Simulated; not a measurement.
# C₂H₇O₂V: a spread of methods and bases, part 2 of 2

Gaussian basis; the settings change from run to run. The steps go on from the part before.

### Step 8. wB97M-V/cc-pVTZ-DK

in.yaml

```yaml
crystal:
  periodic: [false, false, false]
  atoms:
    - {symbol: C, position_ang: [-1.689431, 0.154740, 0.210320]}
    - {symbol: V, position_ang: [0.160087, 0.431366, -0.517762]}
    - {symbol: C, position_ang: [1.304805, -1.126573, 0.020420]}
    - {symbol: O, position_ang: [0.049974, 0.403936, -2.068299]}
    - {symbol: O, position_ang: [0.848787, 1.957133, 0.050143]}
    - {symbol: H, position_ang: [-2.369056, 0.921168, -0.167694]}
    - {symbol: H, position_ang: [-1.660972, 0.183509, 1.303788]}
    - {symbol: H, position_ang: [-2.034352, -0.826713, -0.129556]}
    - {symbol: H, position_ang: [1.425526, -1.134583, 1.107918]}
    - {symbol: H, position_ang: [2.281144, -1.071502, -0.465264]}
    - {symbol: H, position_ang: [0.794942, -2.038209, -0.306339]}
    - {symbol: H, position_ang: [0.965746, 2.090429, 0.996429]}
basis:
  gaussian: {orbitals: cc-pVTZ-DK}
hamiltonian: {xc: {name: wB97M-V}}
output: {forces: true}
```

Command:

```bash
dft run in.yaml --threads 4 --pin off --events-out ev --progress --plain --max-ram 11315MiB
```

Standard output:

```text
Functional definition: wB97M-V
  name "wB97M-V"
  cite "Mardirossian & Head-Gordon, J. Chem. Phys. 144, 214110 (2016) doi:10.1063/1.4952647"
  cite "Becke, J. Chem. Phys. 107, 8554 (1997) doi:10.1063/1.475007"
  cite "Vydrov & Van Voorhis, J. Chem. Phys. 133, 244103 (2010) doi:10.1063/1.3521275"
  # Of w^i u^j: cxij and so on, Table III.
  parameter omega = 0.3/bohr
  parameter cx = 0.15
  parameter cx01 = 1.007
  parameter cx10 = 0.259
  parameter css00 = 0.443
  parameter css04 = -1.437
  parameter css10 = -4.535
  parameter css20 = -3.390
  parameter css43 = 4.278
  parameter cos00 = 1.000
  parameter cos10 = 1.358
  parameter cos20 = 2.924
  parameter cos21 = -8.812
  parameter cos60 = -1.390
  parameter cos61 = 9.142
  parameter b = 6.0
  parameter c = 0.01
  gx(w, u) = 1 - cx + cx01*u + cx10*w
  gss(w, u) = css00 + css04*u^4 + css10*w + css20*w^2 + css43*w^4*u^3
  gos(w, u) = cos00 + cos10*w + (cos20 + cos21*u)*w^2 + (cos60 + cos61*u)*w^6
  exchange = spin_sum(e_x_unif_sr(omega)*gx(b97_w, b97_u_x)) + cx*exact_x_sr(omega) + exact_x_lr(omega)
  correlation = spin_sum(e_c_pw_mod_same_spin*gss(b97_w, b97_u_same))
      + integral(e_c_pw_mod_opposite_spin*gos(b97_w_opposite, b97_u_opposite)) + vv10(b, c)
1636 factors; their error is unknown
359 factors; integrals over basis functions are off by at most 1.1e-5 eV
mean field evaluation 1: about -32098.6226 eV, gradient 1.0e2 eV
mean field evaluation 2: about -31858.4162 eV, gradient 4.7e2 eV
mean field evaluation 4: about -32116.0009 eV, gradient 2.0e1 eV
mean field evaluation 8: about -32116.5750 eV, gradient 1.8e-1 eV
mean field evaluation 16: about -32116.6406 eV, gradient 4.8e-3 eV
mean field -32116.64058445 eV, -1180.2647720376 hartree, gradient 6.9e-5 eV, S^2 0.000000; 0 other end points of the search recorded, 0 dependent functions left out
the calculation of the forces begins
reference -32116.64067136 eV, -1180.2647752315 hartree; 29, 29 occupied and 257, 257 virtual orbitals, 1636 factors
Total energy: -32116.64067136 eV, -1180.2647752315 hartree
Relativity: scalar
Atom 0 at    -1.689431     0.154740     0.210320 Å, force    -0.018749    -0.036195     0.009272 eV/Å
Atom 1 at     0.160087     0.431366    -0.517762 Å, force    -0.013519     0.003647    -0.229828 eV/Å
Atom 2 at     1.304805    -1.126573     0.020420 Å, force    -0.012337    -0.039219     0.008906 eV/Å
Atom 3 at     0.049974     0.403936    -2.068299 Å, force     0.008292    -0.009705     0.194541 eV/Å
Atom 4 at     0.848787     1.957133     0.050143 Å, force     0.014664     0.032644     0.009769 eV/Å
Atom 5 at    -2.369056     0.921168    -0.167694 Å, force     0.058269    -0.073879     0.042682 eV/Å
Atom 6 at    -1.660972     0.183509     1.303788 Å, force    -0.025362    -0.010713    -0.095488 eV/Å
Atom 7 at    -2.034352    -0.826713    -0.129556 Å, force     0.012166     0.089388     0.047292 eV/Å
Atom 8 at     1.425526    -1.134583     1.107918 Å, force    -0.000847    -0.021465    -0.097109 eV/Å
Atom 9 at     2.281144    -1.071502    -0.465264 Å, force    -0.088452    -0.010778     0.052384 eV/Å
Atom 10 at     0.794942    -2.038209    -0.306339 Å, force     0.061538     0.068355     0.043758 eV/Å
Atom 11 at     0.965746     2.090429     0.996429 Å, force     0.004338     0.007919     0.013823 eV/Å
Dipole moment:    -0.021888    -0.153250     0.688932 e Å
```

Wall time 11 s (4 threads of Intel Xeon Platinum 8488C, shared host); peak memory 1.3 GiB.

Largest force 0.230 eV/Å, dipole 3.39 D.

### Step 9. SPW92/6-31G

This run has charge +1, multiplicity 2, atoms shaken by 0.15 Å.

in.yaml

```yaml
crystal:
  periodic: [false, false, false]
  atoms:
    - {symbol: C, position_ang: [-1.872483, 0.008059, 0.464489]}
    - {symbol: V, position_ang: [0.217383, 0.379722, -0.697355]}
    - {symbol: C, position_ang: [1.294556, -1.246999, 0.126640]}
    - {symbol: O, position_ang: [-0.009294, 0.375042, -1.910471]}
    - {symbol: O, position_ang: [0.859471, 1.743069, -0.215695]}
    - {symbol: H, position_ang: [-2.187566, 1.004135, -0.381084]}
    - {symbol: H, position_ang: [-1.537493, 0.353165, 1.077844]}
    - {symbol: H, position_ang: [-1.753027, -0.836302, 0.001703]}
    - {symbol: H, position_ang: [1.220727, -1.507760, 0.948407]}
    - {symbol: H, position_ang: [2.442487, -0.759566, -0.464287]}
    - {symbol: H, position_ang: [0.665951, -2.160687, -0.025184]}
    - {symbol: H, position_ang: [0.873443, 2.110902, 0.919619]}
basis:
  gaussian: {orbitals: 6-31G}
total_charge: 1
magnetization: {spin_polarized: true, initial_magnetization: 1}
hamiltonian: {xc: {name: SPW92}}
output: {forces: true}
```

The command is unchanged.

Standard output:

```text
Functional definition: SPW92
  name "SPW92"
  cite "Dirac, Proc. Camb. Phil. Soc. 26, 376 (1930) doi:10.1017/S0305004100016108"
  cite "Slater, Phys. Rev. 81, 385 (1951) doi:10.1103/PhysRev.81.385"
  cite "Perdew & Wang, Phys. Rev. B 45, 13244 (1992) doi:10.1103/PhysRevB.45.13244"
  exchange = slater_x
  correlation = pw_c
1030 factors; integrals over basis functions are off by at most 3.2e-4 eV
mean field evaluation 1: about -31807.8422 eV, gradient 8.2e1 eV
mean field evaluation 2: about -31591.5398 eV, gradient 2.5e2 eV
mean field evaluation 4: about -31819.5745 eV, gradient 5.8e1 eV
mean field evaluation 8: about -31833.2674 eV, gradient 1.4e1 eV
mean field evaluation 16: about -31835.2973 eV, gradient 4.3e-2 eV
mean field evaluation 32: about -31834.4890 eV, gradient 5.7e0 eV
mean field -31835.29743427 eV, -1169.9256019697 hartree, gradient 2.4e-5 eV, S^2 0.755299; 6 other end points of the search recorded, 0 dependent functions left out
the calculation of the forces begins
reference -31835.29749696 eV, -1169.9256042737 hartree; 29, 28 occupied and 50, 51 virtual orbitals, 1030 factors
Total energy: -31835.29749696 eV, -1169.9256042737 hartree
Atom 0 at    -1.872483     0.008059     0.464489 Å, force   -11.463557    -3.195927   -24.897971 eV/Å
Atom 1 at     0.217383     0.379722    -0.697355 Å, force     3.937147    -7.356899    44.924017 eV/Å
Atom 2 at     1.294556    -1.246999     0.126640 Å, force     1.700311     5.609336   -16.712631 eV/Å
Atom 3 at    -0.009294     0.375042    -1.910471 Å, force    -7.314215     0.062377   -45.308276 eV/Å
Atom 4 at     0.859471     1.743069    -0.215695 Å, force     2.723083     8.203856     5.789063 eV/Å
Atom 5 at    -2.187566     1.004135    -0.381084 Å, force     0.334343    -2.884112     2.200001 eV/Å
Atom 6 at    -1.537493     0.353165     1.077844 Å, force    11.925551    11.999286    24.624324 eV/Å
Atom 7 at    -1.753027    -0.836302     0.001703 Å, force    -0.121720    -5.986556    -2.182520 eV/Å
Atom 8 at     1.220727    -1.507760     0.948407 Å, force     0.665387    -2.365750    16.853193 eV/Å
Atom 9 at     2.442487    -0.759566    -0.464287 Å, force    -3.261316    -2.318996     1.824054 eV/Å
Atom 10 at     0.665951    -2.160687    -0.025184 Å, force     0.517563    -0.424854    -2.899013 eV/Å
Atom 11 at     0.873443     2.110902     0.919619 Å, force     0.357423    -1.341761    -4.214242 eV/Å
Dipole moment:    -0.117356     0.018361     0.571567 e Å
```

Run time: 2.1 s. Hardware: 4 threads of Intel Xeon Platinum 8488C, shared host.

Largest force 45.895 eV/Å, ⟨S²⟩ 0.755.

### Step 10. revPBE0/def2-mTZVP

Set apart from the defaults: charge +1, multiplicity 2, coordinates scaled by 1.05, a point charge of 1.00 e beside it, D3(BJ) with three-body dispersion.

in.yaml

```yaml
crystal:
  periodic: [false, false, false]
  atoms:
    - {symbol: C, position_ang: [-1.773902, 0.162477, 0.220836]}
    - {symbol: V, position_ang: [0.168091, 0.452934, -0.543650]}
    - {symbol: C, position_ang: [1.370045, -1.182902, 0.021441]}
    - {symbol: O, position_ang: [0.052472, 0.424133, -2.171714]}
    - {symbol: O, position_ang: [0.891226, 2.054990, 0.052650]}
    - {symbol: H, position_ang: [-2.487509, 0.967226, -0.176079]}
    - {symbol: H, position_ang: [-1.744021, 0.192685, 1.368977]}
    - {symbol: H, position_ang: [-2.136069, -0.868049, -0.136034]}
    - {symbol: H, position_ang: [1.496803, -1.191312, 1.163314]}
    - {symbol: H, position_ang: [2.395201, -1.125077, -0.488528]}
    - {symbol: H, position_ang: [0.834690, -2.140120, -0.321656]}
    - {symbol: H, position_ang: [1.014033, 2.194950, 1.046251]}
basis:
  gaussian: {orbitals: def2-mTZVP, point_charges: [{charge: 1.00, position_ang: [7.202, 0.071, 0.007]}]}
total_charge: 1
magnetization: {spin_polarized: true, initial_magnetization: 1}
hamiltonian: {xc: {name: revPBE0}, dispersion: d3bjatm}
```

Launched as before.

Standard output:

```text
Functional definition: revPBE0
  name "revPBE0"
  cite "Zhang & Yang, Phys. Rev. Lett. 80, 890 (1998) doi:10.1103/PhysRevLett.80.890"
  cite "Adamo & Barone, J. Chem. Phys. 110, 6158 (1999) doi:10.1063/1.478522"
  cite "Perdew, Burke & Ernzerhof, Phys. Rev. Lett. 77, 3865 (1996) doi:10.1103/PhysRevLett.77.3865"
  parameter a = 0.25
  parameter kappa = 1.245
  parameter beta = 0.06672455060314922
  exchange = (1 - a)*pbe_x(kappa = kappa, mu = beta*pi^2/3) + a*exact_x
  correlation = pbe_c(beta = beta)
1384 factors; their error is unknown
mean field evaluation 1: about -31922.9533 eV, gradient 9.5e1 eV
mean field evaluation 2: about -31332.3929 eV, gradient 4.2e2 eV
mean field evaluation 4: about -31946.0048 eV, gradient 4.9e1 eV
mean field evaluation 8: about -31954.3773 eV, gradient 2.0e0 eV
mean field evaluation 16: about -31954.4253 eV, gradient 8.7e-2 eV
mean field evaluation 32: about -31954.4632 eV, gradient 1.8e-3 eV
mean field evaluation 64: about -31954.3798 eV, gradient 1.7e0 eV
mean field -31954.46320038 eV, -1174.3048631010 hartree, gradient 1.5e-5 eV, S^2 0.763661; 6 other end points of the search recorded, 0 dependent functions left out
reference -31954.46324211 eV, -1174.3048646344 hartree; 29, 28 occupied and 111, 112 virtual orbitals, 1384 factors
Total energy: -31954.95140552 eV, -1174.3228043089 hartree
```

It took 14 s on 4 threads of Intel Xeon Platinum 8488C, shared host; peak memory 0.75 GiB.

⟨S²⟩ 0.764.

### Step 11. All runs side by side

```tsv
level	charge	multiplicity	geometry	functions	energy (eV)	time
BHLYP/def2-SVP	-1	2	relaxed	122	-31959.098	15 s
SVWN5/6-31G	0	1	scaled	79	-31858.073	0.6 s
RPA/cc-pVDZ	0	1	relaxed	134	-31935.077	1.4 s
r2SCAN50/6-31G*	-1	2	relaxed	110	-31962.274	7.5 s
HSE06/def2-mTZVPP	-1	2	relaxed	154	-31961.573	7 s
PBE0/aug-cc-pVDZ	1	2	relaxed	214	-31949.866	27 s
wB97M-V/cc-pVTZ-DK	0	1	relaxed	286	-32116.641	11 s
SPW92/6-31G	1	2	shaken	79	-31835.297	2.1 s
revPBE0/def2-mTZVP	1	2	scaled, point charge	140	-31954.951	14 s
```

### Step 12. What came out

This closing draws on all 2 parts.

| quantity | value |
| --- | --- |
| runs | 9 |
| quickest | SVWN5/6-31G, 0.6 s |
| slowest | PBE0/aug-cc-pVDZ, 27 s |
| spread of total energies, same state and geometry | 181.6 eV |

What this shows: PBE0/aug-cc-pVDZ took 44 times as long as SVWN5/6-31G. The jobs differ in tasks and options as well as level. The totals spread over 182 eV; they can't be compared across methods or bases. Some of these runs are scalar-relativistic and others not, which shifts the totals of all-electron atoms past neon by several eV an atom and more; core potentials, where a basis has them, take the core out of the total altogether. At the PBE0-D4/def2-TZVP geometry and in the same state, the sound runs without point charges leave forces up to 0.23 eV/Å (wB97M-V/cc-pVTZ-DK).
